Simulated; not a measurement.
# FeSb3 (Im-3): which magnetic order lies lowest, part 2 of 3

Which of a few magnetic orders of FeSb3 (Im-3) is lowest at one geometry?

DFT PBE, scalar-relativistic, plane waves, PAW.

**3. Antiferromagnetic, in the cell as typed**

Edit input.yaml of step 2 so:

```diff
@@ -8,3 +8,3 @@
     - { symbol: Fe, position: [0.0, 0.0, 0.5], spin: 2.5 }
-    - { symbol: Fe, position: [0.0, 0.5, 0.0], spin: 2.5 }
+    - { symbol: Fe, position: [0.0, 0.5, 0.0], spin: -2.5 }
     - { symbol: Fe, position: [0.5, 0.0, 0.0], spin: -2.5 }
```

Command:

```console
$ dft run input.yaml --threads 4 --pin off --max-ram 10240MiB --backend cpu --events-out ev --progress --plain --runs-dir out
```

What it wrote:

```text
Warning: RAYON_NUM_THREADS=4 ignored (pool sized by the plan → 4); use --threads N
Engine: dft, x86_64-unknown-linux-gnu
Pseudopotentials: kind: paw
Pseudopotential: Fe, paw, valence charge 16, recommended cutoff 420 eV (normal), Fe.paw
Pseudopotential: Sb, paw, valence charge 15, recommended cutoff 420 eV (normal), Sb.paw
Functional definition: PBE
  parameter kappa = 0.804
  parameter beta = 0.06672455060314922
  exchange = pbe_x(kappa = kappa, mu = beta*pi^2/3)
  correlation = pbe_c(beta = beta)
Crystal: 16 atoms, lattice volume = 387.201 Å³
Basis set: ecut = 420 eV, 7635 PW (Γ), exchange–correlation on 108×108×108 points (8 copies of the dense FFT grid, shifted against one another)
Bands: 153, of which v1, the nominal top of the filled ones, is band 122 counted from 1 (121 counted from 0)
Symmetry: 4 space group operations
Space group: C2/m (ITA 12), of the structure as read, at distance tolerance 7.3e-5 Å
Magnetic group: BNS 71.536 (UNI 634), of the structure as read, at distance tolerance 7.3e-5 Å
k-points: 68 of 216
Non-local potential: Fe, projectors of the file, l = 0: 3, l = 1: 2, l = 2: 3, l = 3: 1
Non-local potential: Sb, projectors of the file, l = 0: 2, l = 1: 2, l = 2: 2, l = 3: 2
PAW form: soft (Blöchl's): semilocal exchange-correlation on the pseudo side does not see the compensation charge
PAW one-centre angular grid: Fe, 590 points (default); XC on 64 Gauss nodes
PAW one-centre angular grid: Sb, 590 points (default); XC on 64 Gauss nodes
Initial density: superposition of atomic densities (chi_scale 0.1, normalization cell)
Starting moments: Σ|m| = 10 μB on 4 of 16 sites
Starting magnetic order: altermagnet, d-wave, planar spin-momentum locking; spin-degenerate planes through Γ normal to [0 1 1], [1 0 1] of the run's lattice
Initial wavefunctions: pseudopotential atomic-orbital guess
Functional: x = pbe(κ = 0.804, μ = 0.2195149727645171), c = pbe(β = 0.06672455060314922)
SCF iter   1: F=—  HF=-95749.787572 eV  |F-HF|=—  |Δ(HF+E_count)|=         —  Δρ=1.10e-1 (↑1.10e-1 ↓1.10e-1)  dr2=1.72e2  dr2_m=1.67e1  M=-0.000 μB ∫|m|=3.108 μB  β_m=0.30  ethr=3.10e-3  ⟨swp⟩=5.8  Hψ=75688  notcnv=0  defer=1047
preconditioner: auto → Kerker (q_TF=auto, 2.526 Å⁻¹)  [metal: Δε(μ)=0.013 eV  Ē_g=21.295 eV  σ=0.050 eV  W_gap=0.14  n_scr=86 (ndim 8)  ℏωp=27.5 eV  f_vac=0.028  D(μ)=9.25/eV (n_scr^D=54)]
spin=Collinear: Kerker preconditioning applied to the charge; magnetization (m = ρ↑ − ρ↓) channel mixes plain (no charge-response kernel on spin).
SCF iter   2: F=—  HF=-95746.096486 eV  |F-HF|=—  |Δ(HF+E_count)|=    3.69e0  Δρ=9.38e-2 (↑9.38e-2 ↓9.38e-2)  dr2=9.83e1  dr2_m=1.39e0  M=0.000 μB ∫|m|=7.038 μB  β_m=0.30  ethr=3.10e-3  ⟨swp⟩=4.0  Hψ=45175  notcnv=0  defer=3102
SCF iter   3: F=—  HF=-95737.891568 eV  |F-HF|=—  |Δ(HF+E_count)|=    8.20e0  Δρ=2.89e-2 (↑2.89e-2 ↓2.89e-2)  dr2=1.19e1  dr2_m=2.05e0  M=-0.000 μB ∫|m|=5.337 μB  β_m=0.30  ethr=3.10e-3  ⟨swp⟩=3.0  Hψ=42551  notcnv=0  defer=3080
SCF iter   4: F=—  HF=-95739.390744 eV  |F-HF|=—  |Δ(HF+E_count)|=    1.50e0  Δρ=3.33e-2 (↑3.33e-2 ↓3.29e-2)  dr2=3.24e1  dr2_m=1.80e-1  M=-0.022 μB ∫|m|=7.642 μB  β_m=1.00  ethr=3.10e-3  ⟨swp⟩=3.2  Hψ=42886  notcnv=0  defer=2962
SCF iter   5: F=—  HF=-95735.808366 eV  |F-HF|=—  |Δ(HF+E_count)|=    3.58e0  Δρ=1.08e-2 (↑1.08e-2 ↓1.01e-2)  dr2=4.39e-1  dr2_m=3.12e-1  M=0.038 μB ∫|m|=6.794 μB  β_m=0.30  ethr=3.10e-3  ⟨swp⟩=2.6  Hψ=29211  notcnv=0  defer=2958
SCF iter   6: F=—  HF=-95735.860259 eV  |F-HF|=—  |Δ(HF+E_count)|=   5.19e-2  Δρ=1.97e-2 (↑3.89e-3 ↓1.97e-2)  dr2=1.73e0  dr2_m=4.47e-1  M=-0.678 μB ∫|m|=6.424 μB  β_m=0.30  ethr=1.80e-4  ⟨swp⟩=2.5  Hψ=35876  notcnv=0  defer=2978
SCF iter   7: F=—  HF=-95735.885350 eV  |F-HF|=—  |Δ(HF+E_count)|=   2.51e-2  Δρ=1.47e-2 (↑1.47e-2 ↓4.83e-3)  dr2=7.95e-1  dr2_m=3.04e-1  M=0.235 μB ∫|m|=6.207 μB  β_m=0.30  ethr=1.80e-4  ⟨swp⟩=2.7  Hψ=23239  notcnv=0  defer=2978
SCF iter   8: F=—  HF=-95735.886176 eV  |F-HF|=—  |Δ(HF+E_count)|=   8.26e-4  Δρ=8.27e-3 (↑8.27e-3 ↓7.17e-3)  dr2=2.54e-1  dr2_m=1.69e-1  M=-0.007 μB ∫|m|=6.099 μB  β_m=0.30  ethr=1.80e-4  ⟨swp⟩=2.1  Hψ=23204  notcnv=0  defer=3007
SCF iter   9: F=—  HF=-95735.893250 eV  |F-HF|=—  |Δ(HF+E_count)|=   7.07e-3  Δρ=5.68e-3 (↑3.97e-3 ↓5.68e-3)  dr2=3.77e-2  dr2_m=7.72e-2  M=-0.113 μB ∫|m|=6.112 μB  β_m=1.00  ethr=1.04e-4  ⟨swp⟩=2.1  Hψ=22211  notcnv=0  defer=3007
SCF iter  10: F=—  HF=-95735.904676 eV  |F-HF|=—  |Δ(HF+E_count)|=   1.14e-2  Δρ=2.82e-3 (↑2.82e-3 ↓1.83e-3)  dr2=4.07e-2  dr2_m=1.40e-2  M=-0.034 μB ∫|m|=5.891 μB  β_m=0.30  ethr=1.54e-5  ⟨swp⟩=2.0  Hψ=36412  notcnv=0  defer=3004
[... 4 lines left out ...]
spin-set hold released at iteration 13 (site moments contracting): the magnetisation degrees of freedom join the quasi-Newton model from the next iteration; the mixer history was flushed
[... 5 lines left out ...]
SCF iter  19: F=—  HF=-95735.938012 eV  |F-HF|=—  |Δ(HF+E_count)|=   4.40e-3  Δρ=7.20e-4 (↑5.29e-4 ↓7.20e-4)  dr2=6.56e-4  dr2_m=1.18e-3  M=-0.014 μB ∫|m|=5.303 μB  β_m=0.42  ethr=2.74e-7  ⟨swp⟩=2.6  Hψ=37048  notcnv=0  defer=3008
SCF iter  20: F=—  HF=-95735.938540 eV  |F-HF|=—  |Δ(HF+E_count)|=   5.28e-4  Δρ=4.34e-4 (↑2.01e-4 ↓4.34e-4)  dr2=1.42e-3  dr2_m=1.88e-4  M=-0.015 μB ∫|m|=5.148 μB  β_m=0.65  ethr=2.69e-7  ⟨swp⟩=2.0  Hψ=34718  notcnv=0  defer=3010
SCF iter  21: F=—  HF=-95735.938618 eV  |F-HF|=—  |Δ(HF+E_count)|=   7.82e-5  Δρ=1.84e-4 (↑1.84e-4 ↓6.64e-5)  dr2=2.45e-4  dr2_m=2.15e-5  M=-0.004 μB ∫|m|=5.152 μB  β_m=0.83  ethr=2.69e-7  ⟨swp⟩=1.9  Hψ=20678  notcnv=0  defer=3010
SCF iter  22: F=—  HF=-95735.938626 eV  |F-HF|=—  |Δ(HF+E_count)|=   8.68e-6  Δρ=9.49e-5 (↑5.70e-5 ↓9.49e-5)  dr2=9.69e-5  dr2_m=3.96e-6  M=0.000 μB ∫|m|=5.154 μB  β_m=0.73  ethr=1.00e-7  ⟨swp⟩=2.0  Hψ=21132  notcnv=0  defer=3010
SCF iter  23: F=—  HF=-95735.938539 eV  |F-HF|=—  |Δ(HF+E_count)|=   8.73e-5  Δρ=4.85e-5 (↑4.85e-5 ↓2.23e-5)  dr2=2.41e-5  dr2_m=1.10e-6  M=0.003 μB ∫|m|=5.156 μB  β_m=0.86  ethr=3.97e-8  ⟨swp⟩=1.3  Hψ=20179  notcnv=0  defer=3008
SCF iter  24: F=—  HF=-95735.938541 eV  |F-HF|=—  |Δ(HF+E_count)|=   1.86e-6  Δρ=4.95e-5 (↑3.25e-5 ↓4.95e-5)  dr2=2.79e-5  dr2_m=5.22e-7  M=0.000 μB ∫|m|=5.153 μB  β_m=0.84  ethr=9.89e-9  ⟨swp⟩=1.9  Hψ=19633  notcnv=0  defer=3008
SCF iter  25: F=—  HF=-95735.938540 eV  |F-HF|=—  |Δ(HF+E_count)|=   6.53e-7  Δρ=3.03e-5 (↑3.03e-5 ↓1.51e-5)  dr2=9.03e-6  dr2_m=5.15e-7  M=-0.001 μB ∫|m|=5.155 μB  β_m=0.92  ethr=9.89e-9  ⟨swp⟩=2.0  Hψ=21062  notcnv=0  defer=3008
SCF iter  26: F=—  HF=-95735.938541 eV  |F-HF|=—  |Δ(HF+E_count)|=   2.16e-7  Δρ=9.26e-6 (↑6.32e-6 ↓9.26e-6)  dr2=1.09e-6  dr2_m=3.83e-8  M=0.001 μB ∫|m|=5.154 μB  β_m=0.85  ethr=3.70e-9  ⟨swp⟩=2.0  Hψ=19042  notcnv=0  defer=3008
SCF iter  27: F=—  HF=-95735.938541 eV  |F-HF|=—  |Δ(HF+E_count)|=   1.06e-7  Δρ=3.67e-6 (↑3.48e-6 ↓3.67e-6)  dr2=1.96e-7  dr2_m=4.98e-9  M=0.000 μB ∫|m|=5.154 μB  β_m=0.82  ethr=4.47e-10  ⟨swp⟩=2.0  Hψ=20065  notcnv=0  defer=3008
SCF iter  28: F=-95735.938541 eV  HF=-95735.938541 eV  |F-HF|=4.17e-8  |Δ(HF+E_count)|=   4.93e-8  Δρ=2.21e-6 (↑1.62e-6 ↓2.21e-6)  dr2=5.99e-8  dr2_m=1.85e-9  M=0.000 μB ∫|m|=5.154 μB  ethr=4.10e-11  ⟨swp⟩=12.0  Hψ=102369  notcnv=0
SCF 1 converged in 28 iterations: F = -95735.938541 eV  dr2 = 5.99e-8
SCF converged after 28 iterations
Magnetization: 0.0001 μB (122.0001 up, 121.9999 down)
Absolute magnetization: 5.1695 μB (∫|ρ↑−ρ↓|, with the PAW one-centre terms)
Spin contamination: 1.9020 ħ² per cell (⟨S²⟩ above its minimum at these occupations)
Per-site moments (μB) at R_I (Å): [(1.0673111661579322, 1.0532177716657098), (1.0673111661579324, 1.0532177716657096), (-1.067241116281213, 1.0532177716657096), (-1.0672411162812123, 1.0532177716657096), (-2.5757708906970857e-7, 1.0532177716657098), (-4.010495317376836e-7, 1.0532177716657098), (-0.020128464339200625, 1.0532177716657098), (-2.575770885914117e-7, 1.0532177716657096), (-4.010495319196878e-7, 1.0532177716657098), (-4.010495318889352e-7, 1.0532177716657096), (0.020128403575670646, 1.0532177716657098), (-4.010495316928331e-7, 1.0532177716657098), (-2.5757708911192745e-7, 1.0532177716657098), (-0.020128464339200455, 1.0532177716657098), (-2.57577088681278e-7, 1.0532177716657098), (0.020128403575670504, 1.0532177716657096)]
Free energy (F): -95735.938541 eV
Harris-Foulkes:  -95735.938541 eV  (|F-HF|=4.17e-8)
Internal energy: -95735.914356 eV  (E = F + TS)
E sigma→0 (E₀):  -95735.926449 eV
Entropy (-TS):   -0.024184 eV (-1.512 meV/atom)
Fermi energy:    11.108736 eV
--- Per-component energies (eV) ---
  E_band       = -3026.147857
  E_kinetic    = 3906.028505
  E_local      = -31576.767856  (includes V_loc(G=0)·N_el)
  E_nonlocal   = 5226.209802
  E_hartree    = 14168.517566
  E_xc         = -2136.608216
  E_vxc        = -1768.146278  (∫ρ·V_xc dr)
  E_paw        = -60381.379512  (= ΣΔE_a)
  E_vpaw       = -7150.477681  (= ΣTr[D̂ρ^β])
  E_aug_tail   = 0.003277  (compensation charges beyond the density's cutoff)
  E_ewald      = -24941.917922
  E_smearing   = -0.024184  (= −TS)
  E_closure    = -0.000000  (closes the sum)
  Σ components = -95735.938541   (vs F -95735.938541, Δ=0.00e0)
--- Forces (eV/Å), atoms counted from 1 ---
  atom   1  Fe     0.00000000     0.00000000     0.00000000
  atom   2  Fe     0.00000000     0.00000000     0.00000000
  atom   3  Fe     0.00000000    -0.00000000     0.00000000
  atom   4  Fe     0.00000000     0.00000000    -0.00000000
  atom   5  Sb    -0.03438353     0.00002021    -0.00193320
  atom   6  Sb     0.00001642     0.01669686    -0.00387598
  atom   7  Sb    -0.01864349    -0.03647560     0.00000000
  atom   8  Sb    -0.03438353     0.00002021     0.00193320
  atom   9  Sb     0.00001642     0.01669686     0.00387598
  atom  10  Sb    -0.00001642    -0.01669686    -0.00387598
  atom  11  Sb    -0.01866191     0.03645532     0.00000000
  atom  12  Sb    -0.00001642    -0.01669686     0.00387598
  atom  13  Sb     0.03438353    -0.00002021     0.00193320
  atom  14  Sb     0.01864349     0.03647560     0.00000000
  atom  15  Sb     0.03438353    -0.00002021    -0.00193320
  atom  16  Sb     0.01866191    -0.03645532     0.00000000
  max |Σ_I F_I| component: 6.94e-18 eV/Å
--- Stress (GPa, compression-positive) ---
       -0.030772      -0.000006       0.000000
       -0.000006       0.167723       0.000000
        0.000000       0.000000       0.359462
  P = ⅓ Tr σ = 0.1655 GPa (1.655 kbar)
--- Band table (eV; the first three rows and the last of 136) ---
  k-point 0 ↑: bands = ["-75.8157", "-75.8157", "-74.6318", "-74.6318", "-42.0402", "-42.0401", "-41.8609", "-41.8609", "-41.8120", "-41.8117", "-40.7565", "-40.7564", "-40.7509", "-40.7505", "-40.7337", "-40.7337", "-17.6452", "-17.6396", "-17.6278", "-17.6004", "-17.5952", "-17.5937", "-17.5925", "-17.5897", "-17.5808", "-17.5657", "-17.5623", "-17.5595", "-17.5556", "-17.5542", "-17.5524", "-17.5414", "-17.5356", "-17.5338", "-17.5241", "-17.5182", "-17.5164", "-17.5087", "-17.5049", "-17.5048", "-17.5036", "-17.4994", "-17.4991", "-17.4988", "-17.4972", "-17.4942", "-17.4914", "-17.4886", "-17.4871", "-17.4843", "-17.4831", "-17.4822", "-17.4724", "-17.4704", "-17.4703", "-17.4685", "-17.4665", "-17.4646", "-17.4637", "-17.4615", "-17.4591", "-17.4479", "-17.4465", "-17.4457", "-17.4444", "-17.4438", "-17.4422", "-17.4410", "-17.4406", "-17.4395", "-17.4241", "-17.4192", "-17.4191", "-17.4183", "-17.4144", "-17.4136", "-0.9002", "1.4945", "1.4979", "1.8968", "1.9049", "1.9088", "2.1894", "2.1952", "2.1955", "2.7227", "2.7243", "2.7257", "6.5202", "6.7566", "6.7590", "7.6479", "7.6780", "7.7010", "7.8409", "7.8431", "7.8459", "8.3040", "8.7108", "8.7724", "8.9088", "9.4533", "9.6513", "9.6541", "9.6588", "9.6600", "9.6994", "9.7510", "9.7620", "9.8448", "9.9052", "10.1057", "10.1138", "10.1168", "10.1365", "10.2129", "10.2160", "10.3590", "10.5964", "10.6642", "11.0978", "11.1621", "11.3189", "11.3517", "11.7819", "11.8966", "12.0521", "12.4285", "12.4991", "12.9077", "12.9142", "12.9201", "13.6396", "13.6873", "13.7073", "14.9443", "14.9454", "14.9464", "15.0358", "15.0660", "15.1051", "15.4360", "15.6067", "15.6078", "15.6179", "16.6056", "16.6141", "16.6211", "16.8639", "16.8657", "18.3206", "18.3325", "18.3558"]
  k-point 1 ↑: bands = ["-75.8157", "-75.8157", "-74.6318", "-74.6318", "-42.0402", "-42.0401", "-41.8609", "-41.8609", "-41.8120", "-41.8117", "-40.7565", "-40.7564", "-40.7509", "-40.7505", "-40.7337", "-40.7337", "-17.6451", "-17.6392", "-17.6286", "-17.6007", "-17.5952", "-17.5940", "-17.5924", "-17.5892", "-17.5817", "-17.5656", "-17.5617", "-17.5593", "-17.5560", "-17.5548", "-17.5530", "-17.5412", "-17.5354", "-17.5341", "-17.5239", "-17.5183", "-17.5164", "-17.5080", "-17.5051", "-17.5035", "-17.5028", "-17.5012", "-17.4998", "-17.4977", "-17.4949", "-17.4945", "-17.4899", "-17.4872", "-17.4865", "-17.4843", "-17.4834", "-17.4809", "-17.4734", "-17.4711", "-17.4688", "-17.4687", "-17.4666", "-17.4652", "-17.4643", "-17.4615", "-17.4584", "-17.4521", "-17.4494", "-17.4472", "-17.4460", "-17.4452", "-17.4420", "-17.4403", "-17.4384", "-17.4365", "-17.4246", "-17.4217", "-17.4192", "-17.4171", "-17.4129", "-17.4127", "-0.8088", "1.1598", "1.3435", "1.7701", "1.7769", "1.9567", "2.0200", "2.1625", "2.3547", "2.9515", "3.0718", "3.1404", "6.5938", "6.6660", "6.7302", "7.3180", "7.4842", "7.5486", "7.5843", "7.9466", "8.1571", "8.6311", "8.6445", "8.8958", "8.9238", "9.1882", "9.2903", "9.3182", "9.4917", "9.5390", "9.6236", "9.7459", "9.8149", "9.9331", "9.9937", "10.0380", "10.0550", "10.2402", "10.2646", "10.3044", "10.3240", "10.5780", "10.6370", "10.7299", "10.9754", "11.0177", "11.1911", "11.3205", "11.9280", "12.2309", "12.2890", "12.3348", "12.4264", "12.9496", "12.9908", "13.3551", "13.7469", "13.7541", "13.9750", "14.4284", "14.6410", "14.7582", "15.0411", "15.0577", "15.3124", "15.3788", "15.5341", "15.5743", "15.6667", "16.2012", "16.6567", "17.1037", "17.2709", "17.5653", "17.6870", "17.7108", "18.3036"]
  k-point 2 ↑: bands = ["-75.8157", "-75.8157", "-74.6318", "-74.6318", "-42.0402", "-42.0401", "-41.8609", "-41.8609", "-41.8120", "-41.8117", "-40.7565", "-40.7564", "-40.7509", "-40.7505", "-40.7337", "-40.7337", "-17.6450", "-17.6378", "-17.6307", "-17.6013", "-17.5949", "-17.5944", "-17.5925", "-17.5880", "-17.5834", "-17.5657", "-17.5607", "-17.5587", "-17.5569", "-17.5558", "-17.5545", "-17.5408", "-17.5352", "-17.5346", "-17.5234", "-17.5187", "-17.5164", "-17.5071", "-17.5042", "-17.5025", "-17.5019", "-17.5008", "-17.5008", "-17.4976", "-17.4924", "-17.4922", "-17.4882", "-17.4855", "-17.4855", "-17.4835", "-17.4819", "-17.4790", "-17.4736", "-17.4721", "-17.4716", "-17.4692", "-17.4670", "-17.4648", "-17.4632", "-17.4600", "-17.4577", "-17.4564", "-17.4557", "-17.4512", "-17.4474", "-17.4459", "-17.4436", "-17.4409", "-17.4351", "-17.4330", "-17.4256", "-17.4241", "-17.4203", "-17.4160", "-17.4112", "-17.4107", "-0.5403", "0.5225", "1.1646", "1.5947", "1.6601", "1.7062", "2.1161", "2.2755", "2.6449", "3.3343", "3.5718", "3.5786", "6.3681", "6.4949", "7.0278", "7.0734", "7.2526", "7.3194", "7.4576", "8.1196", "8.2709", "8.4630", "8.5007", "8.6285", "8.8832", "8.9425", "9.1170", "9.1266", "9.2092", "9.5201", "9.7172", "9.7294", "9.8202", "9.8730", "9.9225", "9.9613", "10.2027", "10.2800", "10.3046", "10.4983", "10.5586", "10.5834", "10.6220", "10.7511", "10.9912", "11.1389", "11.1730", "11.3436", "12.0209", "12.3625", "12.4128", "12.7085", "12.8393", "13.0996", "13.2735", "13.5050", "13.8068", "13.9691", "14.0129", "14.0706", "14.4107", "14.4607", "14.5064", "14.8884", "15.1069", "15.3247", "15.6291", "15.7820", "16.0484", "16.2817", "16.4372", "17.2687", "17.2766", "17.3220", "17.9728", "18.2457", "18.3480"]
  k-point 67 ↓: bands = ["-75.8156", "-75.8156", "-74.6318", "-74.6318", "-42.0401", "-42.0400", "-41.8608", "-41.8608", "-41.8119", "-41.8116", "-40.7565", "-40.7564", "-40.7509", "-40.7505", "-40.7337", "-40.7337", "-17.6497", "-17.6334", "-17.6289", "-17.6004", "-17.5949", "-17.5936", "-17.5924", "-17.5860", "-17.5824", "-17.5662", "-17.5625", "-17.5589", "-17.5586", "-17.5568", "-17.5562", "-17.5402", "-17.5348", "-17.5329", "-17.5248", "-17.5199", "-17.5177", "-17.5102", "-17.5050", "-17.5047", "-17.4999", "-17.4953", "-17.4950", "-17.4939", "-17.4935", "-17.4931", "-17.4915", "-17.4902", "-17.4892", "-17.4886", "-17.4843", "-17.4784", "-17.4768", "-17.4711", "-17.4701", "-17.4696", "-17.4687", "-17.4677", "-17.4612", "-17.4611", "-17.4608", "-17.4474", "-17.4461", "-17.4449", "-17.4438", "-17.4434", "-17.4415", "-17.4391", "-17.4390", "-17.4386", "-17.4255", "-17.4203", "-17.4198", "-17.4196", "-17.4147", "-17.4138", "0.4237", "0.4258", "0.7657", "0.7746", "0.7796", "1.1383", "2.9858", "2.9907", "2.9909", "3.5194", "3.5209", "3.5237", "6.5288", "7.2153", "7.5148", "7.5271", "7.5397", "7.6751", "7.7009", "7.7448", "8.3068", "8.3085", "8.7446", "8.7487", "8.7580", "9.0989", "9.1068", "9.1161", "9.2577", "9.4339", "9.4364", "9.4681", "9.4860", "9.6264", "9.6308", "9.6332", "9.6996", "9.7163", "9.9368", "10.0357", "10.1517", "10.1865", "10.3233", "10.5629", "10.6583", "10.6589", "10.9221", "10.9259", "12.0603", "12.1935", "12.2029", "12.3330", "12.4223", "12.5467", "13.2792", "13.3203", "13.3855", "14.7260", "14.9419", "14.9462", "14.9555", "15.5146", "15.5406", "15.5811", "15.8412", "15.8446", "15.8543", "16.3509", "16.3592", "16.9494", "16.9994", "17.0472", "17.6583", "18.3966", "18.3998", "18.8864", "18.9007"]
--- Löwdin populations: 16 sites ---
  site symbol       q [e]    m [muB]
     0     Fe     15.7955     1.1025
     1     Fe     15.7955     1.1025
     2     Fe     15.7955    -1.1024
     3     Fe     15.7955    -1.1024
     4     Sb     14.9713    -0.0000
     5     Sb     14.9712    -0.0000
     6     Sb     14.9678    -0.0585
     7     Sb     14.9713    -0.0000
     8     Sb     14.9712    -0.0000
     9     Sb     14.9712    -0.0000
    10     Sb     14.9678     0.0585
    11     Sb     14.9712    -0.0000
    12     Sb     14.9713    -0.0000
    13     Sb     14.9678    -0.0585
    14     Sb     14.9713    -0.0000
    15     Sb     14.9678     0.0585
  spilling = 0.004824 (of n_electrons = 244.000000)
```

It took 12 min on 4 threads of AMD EPYC (Zen 3), shared host; peak memory 5 GiB.

Result: volume 24.200 Å³/atom, pressure 0.17 GPa, a metal on this mesh, moments in the atoms' spheres Fe 1.07, -1.07 μB.

In this order, neighbours among magnetic atoms: 2 of 6 parallel, 4 of 12 parallel (shell by shell, nearest first).

[end of part 2 of 3]
